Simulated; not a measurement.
# InSe2: a frozen normal mode, part 2 of 2

Aim: for InSe2, freeze in mode 17 at growing amplitude.

DFT PBE, scalar-relativistic, plane waves, PAW. Earlier steps stand in the parts before.

**9. x = 0.125 Å**

File input.yaml:

```yaml
crystal:
  lattice:
    - [3.8873932726, 0.0, 0.0]
    - [0.0, 3.8873932726, 0.0]
    - [0.0, 0.0, 9.7325349602]
  atoms:
    - { symbol: In, position: [0.0008103967, 0.5, 0.7035851637] }
    - { symbol: In, position: [0.4991896033, 0.0, 0.2964148363] }
    - { symbol: Se, position: [-1.1771e-05, 0.5, 0.3657877574] }
    - { symbol: Se, position: [0.500011771, 0.0, 0.6342122426] }
    - { symbol: Se, position: [0.0321552236, 0.0, 0.0] }
    - { symbol: Se, position: [0.4678447764, 0.5, 0.0] }
basis:
  ecutwfc: 420
kpoints:
  mp_grid: { grid: [12, 12, 6] }
hamiltonian:
  xc: pbe
scf:
  occupations: { method: gaussian, width: 0.15 }
output:
  forces: true
  stress: true
  eigenvalues: true
  write_density: true
  write_potential: true
  elf: true
  volumetric_format: npy
```

The run is started by

```console
dft run input.yaml --threads 2 --pin off --max-ram 5120MiB --backend cpu --events-out ev --progress --plain --runs-dir out
```

Log:

```text
Warning: RAYON_NUM_THREADS=2 ignored (pool sized by the plan → 2); use --threads N
Engine: dft, x86_64-unknown-linux-gnu
Pseudopotentials: kind: paw
Pseudopotential: In, paw, valence charge 13, recommended cutoff 420 eV (normal), In.paw
Pseudopotential: Se, paw, valence charge 16, recommended cutoff 420 eV (normal), Se.paw
Functional definition: PBE
  parameter kappa = 0.804
  parameter beta = 0.06672455060314922
  exchange = pbe_x(kappa = kappa, mu = beta*pi^2/3)
  correlation = pbe_c(beta = beta)
Crystal: 6 atoms, lattice volume = 147.076 Å³
Basis set: ecut = 420 eV, 2913 PW (Γ), exchange–correlation on 54×54×144 points (8 copies of the dense FFT grid, shifted against one another)
Bands: 54, of which v1, the nominal top of the filled ones, is band 45 counted from 1 (44 counted from 0)
Symmetry: 4 space group operations
Space group: P21/m (ITA 11), of the structure as read, at distance tolerance 5.3e-5 Å
k-points: 266 of 864
Non-local potential: In, projectors of the file, l = 0: 2, l = 1: 2, l = 2: 2, l = 3: 2
Non-local potential: Se, projectors of the file, l = 0: 2, l = 1: 2, l = 2: 3, l = 3: 1
PAW form: soft (Blöchl's): semilocal exchange-correlation on the pseudo side does not see the compensation charge
PAW one-centre angular grid: In, 590 points (default); XC on 64 Gauss nodes
PAW one-centre angular grid: Se, 590 points (default); XC on 64 Gauss nodes
Initial density: superposition of atomic densities (neutral atoms: chi_scale 0, normalization atom), corrected by the library's trained network
Initial wavefunctions: pseudopotential atomic-orbital guess
Functional: x = pbe(κ = 0.804, μ = 0.2195149727645171), c = pbe(β = 0.06672455060314922)
SCF iter   1: F=—  HF=-33073.073175 eV  |F-HF|=—  |Δ(HF+E_count)|=         —  Δρ=2.19e-3  dr2=1.74e-2  ethr=1.77e-3  ⟨swp⟩=6.4  Hψ=53847  notcnv=0  defer=39
preconditioner: auto → Kerker (q_TF=auto, 2.514 Å⁻¹)  [metal: Δε(μ)=0.037 eV  Ē_g=12.828 eV  σ=0.150 eV  W_gap=0.14  n_scr=38 (ndim 8)  ℏωp=21.7 eV  f_vac=0.005  D(μ)=1.88/eV (n_scr^D=4)]
SCF iter   2: F=—  HF=-33073.070674 eV  |F-HF|=—  |Δ(HF+E_count)|=   2.50e-3  Δρ=1.40e-3  dr2=8.56e-3  ethr=1.93e-5  ⟨swp⟩=1.1  Hψ=16798  notcnv=0  defer=40
SCF iter   3: F=—  HF=-33073.070180 eV  |F-HF|=—  |Δ(HF+E_count)|=   4.94e-4  Δρ=4.98e-4  dr2=1.30e-3  ethr=9.51e-6  ⟨swp⟩=3.0  Hψ=25707  notcnv=0  defer=40
SCF iter   4: F=—  HF=-33073.069926 eV  |F-HF|=—  |Δ(HF+E_count)|=   2.54e-4  Δρ=2.98e-4  dr2=4.78e-4  ethr=1.44e-6  ⟨swp⟩=3.0  Hψ=27148  notcnv=0  defer=40
SCF iter   5: F=—  HF=-33073.069873 eV  |F-HF|=—  |Δ(HF+E_count)|=   5.33e-5  Δρ=1.16e-4  dr2=1.12e-4  ethr=5.31e-7  ⟨swp⟩=2.0  Hψ=19485  notcnv=0  defer=40
SCF iter   6: F=—  HF=-33073.069861 eV  |F-HF|=—  |Δ(HF+E_count)|=   1.19e-5  Δρ=7.31e-5  dr2=1.29e-5  ethr=1.24e-7  ⟨swp⟩=2.0  Hψ=24726  notcnv=0  defer=40
SCF iter   7: F=—  HF=-33073.069861 eV  |F-HF|=—  |Δ(HF+E_count)|=   1.03e-7  Δρ=2.08e-5  dr2=1.95e-6  ethr=1.43e-8  ⟨swp⟩=2.0  Hψ=25550  notcnv=0  defer=40
SCF iter   8: F=—  HF=-33073.069861 eV  |F-HF|=—  |Δ(HF+E_count)|=   3.17e-7  Δρ=1.36e-5  dr2=2.00e-7  ethr=2.17e-9  ⟨swp⟩=2.0  Hψ=25494  notcnv=0  defer=40
SCF iter   9: F=-33073.069861 eV  HF=-33073.069861 eV  |F-HF|=1.02e-8  |Δ(HF+E_count)|=   9.28e-8  Δρ=3.26e-6  dr2=2.62e-8  ethr=1.11e-10  ⟨swp⟩=12.4  Hψ=111945  notcnv=0
SCF 1 converged in 9 iterations: F = -33073.069861 eV  dr2 = 2.62e-8
  Residual-converged pass: ⟨swp⟩=1.0  Hψ=15430  notcnv=0  max |occ|·‖R‖ = 7.1e-9 eV (tolerance 1.0e-8 eV)  dr2=2.62e-8  dr2_onsite=1.64e-8  max |Δocc| = 2.3e-10
SCF converged after 9 iterations
Free energy (F): -33073.069861 eV
Harris-Foulkes:  -33073.069861 eV  (|F-HF|=1.02e-8)
Internal energy: -33073.049353 eV  (E = F + TS)
E sigma→0 (E₀):  -33073.059607 eV
Entropy (-TS):   -0.020508 eV (-3.418 meV/atom)
Fermi energy:    9.088088 eV
--- Per-component energies (eV) ---
  E_band       = -1550.265978
  E_kinetic    = 953.517874
  E_local      = -11657.227859  (includes V_loc(G=0)·N_el)
  E_nonlocal   = -1645.090664
  E_hartree    = 5559.691488
  E_xc         = -845.901367
  E_vxc        = -589.074402  (∫ρ·V_xc dr)
  E_paw        = -15955.195883  (= ΣΔE_a)
  E_vpaw       = 268.225576  (= ΣTr[D̂ρ^β])
  E_aug_tail   = -0.002321  (compensation charges beyond the density's cutoff)
  E_ewald      = -9482.840621
  E_smearing   = -0.020508  (= −TS)
  E_closure    = -0.000000  (closes the sum)
  Σ components = -33073.069861   (vs F -33073.069861, Δ=0.00e0)
--- Forces (eV/Å), atoms counted from 1 ---
  atom   1  In    -0.03521360     0.00000000    -0.05987933
  atom   2  In     0.03521360     0.00000000     0.05987933
  atom   3  Se     0.00190937     0.00000000    -0.02895097
  atom   4  Se    -0.00190937     0.00000000     0.02895097
  atom   5  Se    -0.86549013     0.00000000    -0.01658642
  atom   6  Se     0.86549013     0.00000000     0.01658642
  max |Σ_I F_I| component: 1.11e-16 eV/Å
--- Stress (GPa, compression-positive) ---
        0.615842       0.000000       0.249727
        0.000000       1.167896       0.000000
        0.249727       0.000000       0.303091
  P = ⅓ Tr σ = 0.6956 GPa (6.956 kbar)
--- Band table (eV; the first three rows and the last of 266) ---
  k-point 0: bands = ["-39.1831", "-39.1638", "-39.1422", "-39.1212", "-38.9977", "-38.9859", "-38.9794", "-38.9699", "-38.9395", "-38.9167", "-38.3634", "-38.3632", "-38.3613", "-38.3612", "-38.2959", "-38.2958", "-38.2955", "-38.2955", "-38.2758", "-38.2757", "-6.2490", "-5.5553", "-5.4977", "-5.3435", "-5.3406", "-5.3085", "-5.3074", "-5.3002", "-5.3000", "-5.2825", "-5.2814", "-4.2409", "-3.5111", "-0.9639", "3.4985", "4.5978", "4.9155", "5.2545", "6.6671", "6.7499", "6.7572", "7.1285", "7.3836", "7.3874", "9.3768", "9.6037", "10.9867", "12.0452", "12.8759", "13.4222", "13.9286", "14.5094", "15.4126", "15.4819"]
  k-point 1: bands = ["-39.1831", "-39.1638", "-39.1422", "-39.1212", "-38.9977", "-38.9859", "-38.9794", "-38.9699", "-38.9395", "-38.9167", "-38.3634", "-38.3632", "-38.3613", "-38.3612", "-38.2959", "-38.2958", "-38.2955", "-38.2955", "-38.2758", "-38.2757", "-6.2482", "-5.5538", "-5.4990", "-5.3433", "-5.3408", "-5.3084", "-5.3074", "-5.3004", "-5.2999", "-5.2825", "-5.2814", "-4.2533", "-3.4968", "-0.9639", "3.4767", "4.5988", "4.9128", "5.2328", "6.6222", "6.7382", "6.7474", "7.2993", "7.3963", "7.4073", "9.3763", "9.6273", "10.9551", "12.0454", "12.2576", "13.6431", "13.9631", "14.8734", "15.3903", "15.3945"]
  k-point 2: bands = ["-39.1831", "-39.1638", "-39.1422", "-39.1212", "-38.9977", "-38.9859", "-38.9794", "-38.9699", "-38.9395", "-38.9167", "-38.3634", "-38.3632", "-38.3613", "-38.3612", "-38.2959", "-38.2958", "-38.2955", "-38.2955", "-38.2758", "-38.2757", "-6.2464", "-5.5505", "-5.5017", "-5.3429", "-5.3412", "-5.3080", "-5.3076", "-5.3007", "-5.2998", "-5.2825", "-5.2814", "-4.2768", "-3.4694", "-0.9639", "3.4335", "4.6008", "4.9065", "5.1975", "6.5753", "6.7158", "6.7225", "7.4205", "7.4225", "7.6506", "9.3753", "9.6674", "10.9039", "11.5225", "12.0457", "13.6581", "14.0425", "15.2187", "15.3231", "15.3469"]
  k-point 265: bands = ["-39.1577", "-39.1577", "-39.1484", "-39.1484", "-38.9940", "-38.9940", "-38.9726", "-38.9726", "-38.9265", "-38.9265", "-38.3634", "-38.3634", "-38.3606", "-38.3606", "-38.2960", "-38.2960", "-38.2955", "-38.2955", "-38.2755", "-38.2755", "-5.6942", "-5.6942", "-5.3446", "-5.3446", "-5.3441", "-5.3441", "-5.3151", "-5.3151", "-5.2002", "-5.2002", "-3.6896", "-3.6896", "-2.5887", "-2.5887", "2.7020", "2.7020", "4.2691", "4.2691", "5.2411", "5.2411", "5.7074", "5.7074", "7.2303", "7.2303", "7.7835", "7.7835", "12.5944", "12.5944", "13.6742", "13.6742", "14.1399", "14.1399", "14.5606", "14.5606"]
```

Wall time 30 s (2 threads of AMD EPYC 9R45 (Zen 5), shared host); peak memory 1.5 GiB.

Density in a lattice plane of the grid's cell (edges 3.89 and 9.73 Å, at 0.000 of the third edge), which holds In and Se.

Values in e/Å³, 12 rows by 6 columns:
```
 1.00  0.59  0.14  0.04  0.08  0.37
 0.09  0.07  0.04  0.03  0.04  0.06
 0.05  0.09  0.22  0.36  0.22  0.09
 0.08  0.22  1.66 19.53  1.66  0.22
 0.05  0.16  1.04  7.36  1.04  0.16
 0.03  0.05  0.15  0.26  0.15  0.05
 0.05  0.06  0.14  0.25  0.14  0.06
 0.08  0.16  1.83  7.81  1.78  0.16
 0.05  0.13  1.43  5.92  1.39  0.13
 0.09  0.10  0.12  0.18  0.11  0.08
 1.00  0.60  0.16  0.06  0.09  0.39
39.19  5.92  0.31  0.07  0.15  1.24
```
Columns run along the first of these edges and rows up along the second, over one cell in 6 and 12 even steps from the bottom left corner. Atoms in the plane (fractional): In at (0.50, 0.30), Se at (0.50, 0.63), Se at (0.03, 0.00).

ELF in the same plane.

Ten even steps from '0' (0.00) to '9' (0.87):
```
7886200489
9984000279
6630000025
0001232100
0136888631
0268888862
0278515872
0278747872
0158999851
0014787410
0001111100
0011222110
0123202321
0123000321
0123101321
0112232210
6531111124
9984100279
7886201489
1276201586
```
Columns run along the first of these edges and rows up along the second, over one cell in 10 and 20 even steps from the bottom left corner. Atoms in the plane (fractional): In at (0.50, 0.30), Se at (0.50, 0.63), Se at (0.03, 0.00).

Both are smooth fields of the valence electrons: close to the nuclei they are not physical.

Outside the cores ELF peaks at 0.87 beside Se, off the lines to its neighbours, 0.8 Å from Se; 0.86 in the shell around Se, 0.8 Å from Se.

**10. x = 0.075 Å**

File input.yaml:

```yaml
crystal:
  lattice:
    - [3.8873932726, 0.0, 0.0]
    - [0.0, 3.8873932726, 0.0]
    - [0.0, 0.0, 9.7325349602]
  atoms:
    - { symbol: In, position: [0.000486238, 0.5, 0.7035851637] }
    - { symbol: In, position: [0.499513762, 0.0, 0.2964148363] }
    - { symbol: Se, position: [-7.0626e-06, 0.5, 0.3657877574] }
    - { symbol: Se, position: [0.5000070626, 0.0, 0.6342122426] }
    - { symbol: Se, position: [0.0192931342, 0.0, 0.0] }
    - { symbol: Se, position: [0.4807068658, 0.5, 0.0] }
basis:
  ecutwfc: 420
kpoints:
  mp_grid: { grid: [12, 12, 6] }
hamiltonian:
  xc: pbe
scf:
  occupations: { method: gaussian, width: 0.15 }
output:
  forces: true
  stress: true
  eigenvalues: true
```

The run is started by

```console
dft run input.yaml --threads 2 --pin off --max-ram 5120MiB --backend cpu --events-out ev --progress --plain --runs-dir out
```

Log (excerpt; [...] marks lines left out):

```text
Warning: RAYON_NUM_THREADS=2 ignored (pool sized by the plan → 2); use --threads N
[...]
[... 4 set-up lines as earlier in the session ...]
[...]
Crystal: 6 atoms, lattice volume = 147.076 Å³
Basis set: ecut = 420 eV, 2913 PW (Γ), exchange–correlation on 54×54×144 points (8 copies of the dense FFT grid, shifted against one another)
Bands: 54, of which v1, the nominal top of the filled ones, is band 45 counted from 1 (44 counted from 0)
[... 2 set-up lines as earlier in the session ...]
k-points: 266 of 864
[...]
SCF iter   1: F=—  HF=-33073.145641 eV  |F-HF|=—  |Δ(HF+E_count)|=         —  Δρ=1.91e-3  dr2=1.41e-2  ethr=1.77e-3  ⟨swp⟩=6.5  Hψ=53244  notcnv=0  defer=43
[...]
SCF iter   9: F=-33073.142233 eV  HF=-33073.142233 eV  |F-HF|=2.06e-8  |Δ(HF+E_count)|=   9.33e-8  Δρ=3.32e-6  dr2=3.60e-8  ethr=1.11e-10  ⟨swp⟩=8.4  Hψ=63711  notcnv=0
[...]
SCF converged after 9 iterations
Free energy (F): -33073.142233 eV
[...]
E sigma→0 (E₀):  -33073.132418 eV
Entropy (-TS):   -0.019629 eV (-3.272 meV/atom)
Fermi energy:    9.052169 eV
[...]
--- Forces (eV/Å), atoms counted from 1 ---
  atom   1  In    -0.02154643     0.00000000    -0.02835449
  atom   2  In     0.02154643     0.00000000     0.02835449
  atom   3  Se     0.00068195     0.00000000    -0.02449932
  atom   4  Se    -0.00068195     0.00000000     0.02449932
  atom   5  Se    -0.56516425     0.00000000     0.00029856
  atom   6  Se     0.56516425     0.00000000    -0.00029856
[...]
--- Stress (GPa, compression-positive) ---
        0.234340       0.000000       0.147490
        0.000000       0.191027       0.000000
        0.147490       0.000000       0.175607
  P = ⅓ Tr σ = 0.2003 GPa (2.003 kbar)
--- Band table (eV; the first three rows and the last of 266) ---
[...]
```

It took 23 s on 2 threads of AMD EPYC 9R45 (Zen 5), shared host; peak memory 1.5 GiB.

**11. x = 0.025 Å**

File input.yaml:

```yaml
crystal:
  lattice:
    - [3.8873932726, 0.0, 0.0]
    - [0.0, 3.8873932726, 0.0]
    - [0.0, 0.0, 9.7325349602]
  atoms:
    - { symbol: In, position: [0.0001620793, 0.5, 0.7035851637] }
    - { symbol: In, position: [0.4998379207, 0.0, 0.2964148363] }
    - { symbol: Se, position: [-2.3542e-06, 0.5, 0.3657877574] }
    - { symbol: Se, position: [0.5000023542, 0.0, 0.6342122426] }
    - { symbol: Se, position: [0.0064310447, 0.0, 0.0] }
    - { symbol: Se, position: [0.4935689553, 0.5, 0.0] }
basis:
  ecutwfc: 420
kpoints:
  mp_grid: { grid: [12, 12, 6] }
hamiltonian:
  xc: pbe
scf:
  occupations: { method: gaussian, width: 0.15 }
output:
  forces: true
  stress: true
  eigenvalues: true
```

The run is started by

```console
dft run input.yaml --threads 2 --pin off --max-ram 5120MiB --backend cpu --events-out ev --progress --plain --runs-dir out
```

Log (excerpt; [...] marks lines left out):

```text
[...]
SCF converged after 9 iterations
Free energy (F): -33073.180872 eV
[...]
E sigma→0 (E₀):  -33073.171137 eV
Entropy (-TS):   -0.019470 eV (-3.245 meV/atom)
Fermi energy:    9.022798 eV
[...]
--- Forces (eV/Å), atoms counted from 1 ---
  atom   1  In    -0.00735123     0.00000000    -0.00274820
  atom   2  In     0.00735123     0.00000000     0.00274820
  atom   3  Se     0.00009805     0.00000000    -0.01968818
  atom   4  Se    -0.00009805     0.00000000     0.01968818
  atom   5  Se    -0.19940707     0.00000000     0.00048594
  atom   6  Se     0.19940707     0.00000000    -0.00048594
[...]
--- Stress (GPa, compression-positive) ---
       -0.095883       0.000000       0.049342
        0.000000      -0.116403       0.000000
        0.049342       0.000000       0.071593
  P = ⅓ Tr σ = -0.0469 GPa (-0.469 kbar)
--- Band table (eV; the first three rows and the last of 266) ---
[...]
```

Wall time 22 s (2 threads of AMD EPYC 9R45 (Zen 5), shared host); peak memory 1.5 GiB.

**12. The scan collected**

Collected from the runs (energy zero: the undisturbed cell):

```tsv
x (Å)	ΔE (meV/cell)	force along the mode (eV/Å)	pressure (GPa)
-0.200	271.1	2.321	1.8
-0.100	76.1	1.455	0.4
0.000	0.0	0.000	-0.1
0.025	5.0	-0.399	0.0
0.050	19.8	-0.777	0.0
0.075	43.7	-1.131	0.2
0.125	116.0	-1.733	0.7
0.150	162.4	-1.978	1.0
0.175	214.7	-2.188	1.4
```

Not run, since symmetry makes them alike: 0.200 repeats -0.200, -0.150 repeats 0.150, 0.100 repeats -0.100, -0.050 repeats 0.050. Energy, pressure and gap are the same there.

**13. Outcome**

What follows sums up all 2 parts.

| quantity | value |
| --- | --- |
| harmonic wavenumber of the mode | 167 cm⁻¹ |
| the same from the force at an amplitude of 0.025 Å | 166 cm⁻¹ |

**Reading.** The force at the smallest amplitude gives 166 cm⁻¹ against 167 cm⁻¹ from the phonon run, so the curve is close to a parabola there. No sampled point lies below the undisturbed cell. Spin polarisation is off in the runs that give these values; a magnetic solution could lie lower.
